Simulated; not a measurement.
# The series with 62 electrons, Sm to Ra²⁶⁺

The task here is to estimate one member of a computed series from the others.

The numbers are computed with a radial shooting solver on a logarithmic mesh, Libxc functionals (scalar-relativistic Kohn-Sham, PBE, spin-polarised, spherical densities, finite nucleus; open shells are filled with parallel spins first), except any that are marked as measured or tabulated.

## Starting point

```
electrons     : 62
ions          : Sm, Gd²⁺, Dy⁴⁺, Er⁶⁺, Yb⁸⁺, Hf¹⁰⁺, W¹²⁺, Os¹⁴⁺, Pt¹⁶⁺, Hg¹⁸⁺, Pb²⁰⁺, Po²²⁺, Rn²⁴⁺, Ra²⁶⁺
configuration : [Xe] 4f6 6s2
```

Outer shells as boxes (Hund's rule):

[Xe] 4f6 6s2
```
[Xe] core
4f [↑ ][↑ ][↑ ][↑ ][↑ ][↑ ][  ]
6s [↑↓]
```

Set-up of the first run:

The run's settings:

```text
Z 62
configuration [Xe] 4f6 6s2
relativity scalar-relativistic
functional pbe,pbe
spin polarised
nucleus finite rms 5.0819 fm
c 137.035999084
```

Among the steps run: Sm; Gd²⁺; Dy⁴⁺; Er⁶⁺; Yb⁸⁺; Hf¹⁰⁺; W¹²⁺; Os¹⁴⁺; Pt¹⁶⁺; Hg¹⁸⁺; Pb²⁰⁺; Po²²⁺; Rn²⁴⁺; Ra²⁶⁺.

One of the session's tables, all rows but one given; the rest of the session is left out.

```
  ion  E (hartree)  ε(5p up) (eV)  ε(5p down) (eV)  ε(6s up) (eV)  ε(4f up) (eV)
   Sm  -10426.7492        -23.925          -21.892         -3.673         -3.670
 Gd²⁺  -11269.3534        -50.031          -48.077        -18.271        -37.059
 Dy⁴⁺  -12150.9234        -83.584          -81.654        -38.177        -82.101
 Er⁶⁺  -13071.8455        -123.14          -121.19        -62.505        -136.46
 Yb⁸⁺            ?              ?                ?              ?              ?
Hf¹⁰⁺  -15033.8108        -218.59          -216.53        -123.25        -269.97
 W¹²⁺  -16076.1343        -274.09          -271.95        -159.40        -348.34
Os¹⁴⁺  -17160.2642        -334.64          -332.42        -199.31        -434.15
Pt¹⁶⁺  -18287.0449        -400.19          -397.88        -242.98        -527.24
Hg¹⁸⁺  -19457.2776        -470.71          -468.30        -290.38        -627.52
Pb²⁰⁺  -20671.9145        -546.18          -543.67        -341.54        -734.91
Po²²⁺  -21931.9057        -626.61          -623.99        -396.48        -849.33
Rn²⁴⁺  -23238.1999        -711.98          -709.26        -455.23        -970.75
Ra²⁶⁺  -24592.3613        -802.32          -799.48        -517.83        -1099.1
```

Q: Estimate the row for Yb⁸⁺ from the others.

As computed: E (hartree): -14032.6026; ε(5p up) (eV): -168.23; ε(5p down) (eV): -166.23; ε(6s up) (eV): -90.919; ε(4f up) (eV): -199.25. In the column «E (hartree)» it lies between Hf¹⁰⁺ (-15033.8108) and Er⁶⁺ (-13071.8455).

**Reading.** Between Sm and Ra²⁶⁺, 6s down binds 150 times more strongly and its mean radius falls by a factor 4.13. 4f up drops below 5p up between Dy⁴⁺ and Er⁶⁺. 4f up drops below 6s up between Sm and Gd²⁺. With rising charge the levels order more and more by their principal quantum number, as in hydrogen. The configuration is held, so it need not be the ground state of every ion.

Timing: 14 timed runs behind this needed 0.19 to 0.2 s of wall time each (median 0.2 s), on one thread (processor not recorded).
